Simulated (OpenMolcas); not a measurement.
# Ar²⁺: RASSCF and RASPT2 terms and fine-structure levels, part 2 of 3

Aim: the low terms and levels of Ar²⁺, with their order and spacing, then second-order correlation under several settings.

OpenMolcas 26.06; ANO-RCC, DKH2, active space 6 electrons in 9 orbitals (RAS2 3s 3p; RAS3 3d, at most 2 electrons), orbitals: per spin and parity. The steps go on from the part before.

### 9 CASPT2: IPEA 0.25, imaginary shift 0.1 (closed shells correlated: 2s 2p)

a.inp

```
>>> COPY JOB001 $Project.JobIph
&CASPT2
Multistate=3 1 2 3
Frozen=1 0
IPEA=0.25
Imaginary=0.1
MaxIter=60
WThr=0.0 0.3 0.05
PrWF=0.5
NoMix
>>> COPY JOB002 $Project.JobIph
&CASPT2
Multistate=7 1 2 3 4 5 6 7
Frozen=1 0
IPEA=0.25
Imaginary=0.1
MaxIter=60
WThr=0.0 0.3 0.05
PrWF=0.5
NoMix
>>> COPY JOB003 $Project.JobIph
&CASPT2
Multistate=3 1 2 3
Frozen=1 0
IPEA=0.25
Imaginary=0.1
MaxIter=60
WThr=0.0 0.3 0.05
PrWF=0.5
NoMix
>>> COPY JOB004 $Project.JobIph
&CASPT2
Multistate=3 1 2 3
Frozen=1 0
IPEA=0.25
Imaginary=0.1
MaxIter=60
WThr=0.0 0.3 0.05
PrWF=0.5
NoMix
```

Output:

```text
Orbital specifications:
      -----------------------

      Symmetry species                           1   2
                                                ag  au
      Frozen orbitals                            1   0
      Inactive orbitals                          1   3
      Active orbitals                            6   3
      Secondary orbitals                        43  43
      Deleted orbitals                           0   0
      Number of basis functions                 51  49
Type of calculation                        MS-CASPT2
      Fock operator                              state-specific
      IPEA shift                                 0.25
      Real shift                                 0.00
      Imaginary shift                            0.10
      The input orbitals will be transformed to quasi-canonical
Reference energy:        -527.2224646932
      E2 (Non-variational):      -0.2370625355
      Shift correction:          -0.0000348271
      E2 (Variational):          -0.2370973626
      Total energy:            -527.4595620558
      Residual norm:              0.0000004139
      Reference weight:           0.98220
      Contributions to the CASPT2 correlation energy
      Active & Virtual Only:         -0.0672436817
      One Inactive Excited:          -0.0478114065
      Two Inactive Excited:          -0.1220074473
Reference energy:        -527.2224646932
      E2 (Non-variational):      -0.2370631477
      Shift correction:          -0.0000348214
      E2 (Variational):          -0.2370979691
      Total energy:            -527.4595626623
      Residual norm:              0.0000004139
      Reference weight:           0.98220
      Contributions to the CASPT2 correlation energy
      Active & Virtual Only:         -0.0672442785
      One Inactive Excited:          -0.0478114220
      Two Inactive Excited:          -0.1220074473
::    CASPT2 Root  1     Total energy:   -527.45956206
::    CASPT2 Root  2     Total energy:   -527.45956266
::    CASPT2 Root  3     Total energy:   -527.45956028
::    MS-CASPT2 Root  1     Total energy:   -527.45956266
::    MS-CASPT2 Root  2     Total energy:   -527.45956206
::    MS-CASPT2 Root  3     Total energy:   -527.45956028
Orbital specifications:
      -----------------------

      Symmetry species                           1   2
                                                ag  au
      Frozen orbitals                            1   0
      Inactive orbitals                          1   3
      Active orbitals                            6   3
      Secondary orbitals                        43  43
      Deleted orbitals                           0   0
      Number of basis functions                 51  49
Type of calculation                        MS-CASPT2
      Fock operator                              state-specific
      IPEA shift                                 0.25
      Real shift                                 0.00
      Imaginary shift                            0.10
      The input orbitals will be transformed to quasi-canonical
Reference energy:        -527.1514055851
      E2 (Non-variational):      -0.2464947454
      Shift correction:          -0.0000422545
      E2 (Variational):          -0.2465369999
      Total energy:            -527.3979425850
      Residual norm:              0.0000001037
      Reference weight:           0.97993
      Contributions to the CASPT2 correlation energy
      Active & Virtual Only:         -0.0759037595
      One Inactive Excited:          -0.0489425830
      Two Inactive Excited:          -0.1216484028
Reference energy:        -527.1514055851
      E2 (Non-variational):      -0.2463756452
      Shift correction:          -0.0000419315
      E2 (Variational):          -0.2464175767
      Total energy:            -527.3978231618
      Residual norm:              0.0000000942
      Reference weight:           0.97999
      Contributions to the CASPT2 correlation energy
      Active & Virtual Only:         -0.0757927014
      One Inactive Excited:          -0.0489347875
      Two Inactive Excited:          -0.1216481563
::    CASPT2 Root  1     Total energy:   -527.39794259
::    CASPT2 Root  2     Total energy:   -527.39782316
::    CASPT2 Root  3     Total energy:   -527.39792802
::    CASPT2 Root  4     Total energy:   -527.39790339
::    CASPT2 Root  5     Total energy:   -527.39794190
::    CASPT2 Root  6     Total energy:   -527.31043591
::    CASPT2 Root  7     Total energy:   -526.28366575
::    MS-CASPT2 Root  1     Total energy:   -527.39826902
::    MS-CASPT2 Root  2     Total energy:   -527.39802241
::    MS-CASPT2 Root  3     Total energy:   -527.39797519
::    MS-CASPT2 Root  4     Total energy:   -527.39771317
::    MS-CASPT2 Root  5     Total energy:   -527.39758243
::    MS-CASPT2 Root  6     Total energy:   -527.31112470
::    MS-CASPT2 Root  7     Total energy:   -526.28295379
Orbital specifications:
      -----------------------

      Symmetry species                           1   2
                                                ag  au
      Frozen orbitals                            1   0
      Inactive orbitals                          1   3
      Active orbitals                            6   3
      Secondary orbitals                        43  43
      Deleted orbitals                           0   0
      Number of basis functions                 51  49
Type of calculation                        MS-CASPT2
      Fock operator                              state-specific
      IPEA shift                                 0.25
      Real shift                                 0.00
      Imaginary shift                            0.10
      The input orbitals will be transformed to quasi-canonical
Reference energy:        -526.6997933162
      E2 (Non-variational):      -0.2323960399
      Shift correction:          -0.0000817135
      E2 (Variational):          -0.2324777535
      Total energy:            -526.9322710697
      Residual norm:              0.0000000835
      Reference weight:           0.97981
      Contributions to the CASPT2 correlation energy
      Active & Virtual Only:         -0.0642024976
      One Inactive Excited:          -0.0465369612
      Two Inactive Excited:          -0.1216565811
Reference energy:        -526.6997933162
      E2 (Non-variational):      -0.2323959687
      Shift correction:          -0.0000816767
      E2 (Variational):          -0.2324776454
      Total energy:            -526.9322709616
      Residual norm:              0.0000000835
      Reference weight:           0.97981
      Contributions to the CASPT2 correlation energy
      Active & Virtual Only:         -0.0642024321
      One Inactive Excited:          -0.0465369555
      Two Inactive Excited:          -0.1216565811
::    CASPT2 Root  1     Total energy:   -526.93227107
::    CASPT2 Root  2     Total energy:   -526.93227096
::    CASPT2 Root  3     Total energy:   -526.93226761
::    MS-CASPT2 Root  1     Total energy:   -526.93227107
::    MS-CASPT2 Root  2     Total energy:   -526.93227096
::    MS-CASPT2 Root  3     Total energy:   -526.93226761
Orbital specifications:
      -----------------------

      Symmetry species                           1   2
                                                ag  au
      Frozen orbitals                            1   0
      Inactive orbitals                          1   3
      Active orbitals                            6   3
      Secondary orbitals                        43  43
      Deleted orbitals                           0   0
      Number of basis functions                 51  49
Type of calculation                        MS-CASPT2
      Fock operator                              state-specific
      IPEA shift                                 0.25
      Real shift                                 0.00
      Imaginary shift                            0.10
      The input orbitals will be transformed to quasi-canonical
Reference energy:        -526.5334301938
      E2 (Non-variational):      -0.2580680114
      Shift correction:          -0.0002851983
      E2 (Variational):          -0.2583532097
      Total energy:            -526.7917834035
      Residual norm:              0.0000000930
      Reference weight:           0.97178
      Contributions to the CASPT2 correlation energy
      Active & Virtual Only:         -0.0862957240
      One Inactive Excited:          -0.0491040930
      Two Inactive Excited:          -0.1226681944
Reference energy:        -526.5334301938
      E2 (Non-variational):      -0.2580618623
      Shift correction:          -0.0002844445
      E2 (Variational):          -0.2583463068
      Total energy:            -526.7917765005
      Residual norm:              0.0000000942
      Reference weight:           0.97178
      Contributions to the CASPT2 correlation energy
      Active & Virtual Only:         -0.0862890422
      One Inactive Excited:          -0.0491046257
      Two Inactive Excited:          -0.1226681944
::    CASPT2 Root  1     Total energy:   -526.79178340
::    CASPT2 Root  2     Total energy:   -526.79177650
::    CASPT2 Root  3     Total energy:   -526.79178360
::    MS-CASPT2 Root  1     Total energy:   -526.79178360
::    MS-CASPT2 Root  2     Total energy:   -526.79178340
::    MS-CASPT2 Root  3     Total energy:   -526.79177650
```

Time for this run: 57 s (1 thread of Intel Xeon Platinum 8259CL at 2.50GHz (Skylake/Cascade Lake), shared host).

SS-RASPT2: lowest energy less the reference's lowest, -0.2371 hartree; reference weights 0.965 to 0.982. These are the single-state energies of the run (the lines without MS-).

Fine-structure levels, from the RASSI matrix with the averaged CASPT2 term energies on its diagonal:

```tsv
Configuration	Term	J	E (eV)	g	Leading %
3s2 3p4	3P	2	0.0000	1.500	100
3s2 3p4	3P	1	0.1247	1.501	100
3s2 3p4	3P	0	0.1778		100
3s2 3p4	1D	2	1.746	1.001	100
3s2 3p4	1S	0	4.129		100
3s 3p5	3P*	2	14.356	1.501	100
3s 3p5	3P*	1	14.468	1.501	100
3s 3p5	3P*	0	14.526		100
```

(Continued in part 3 of 3.)
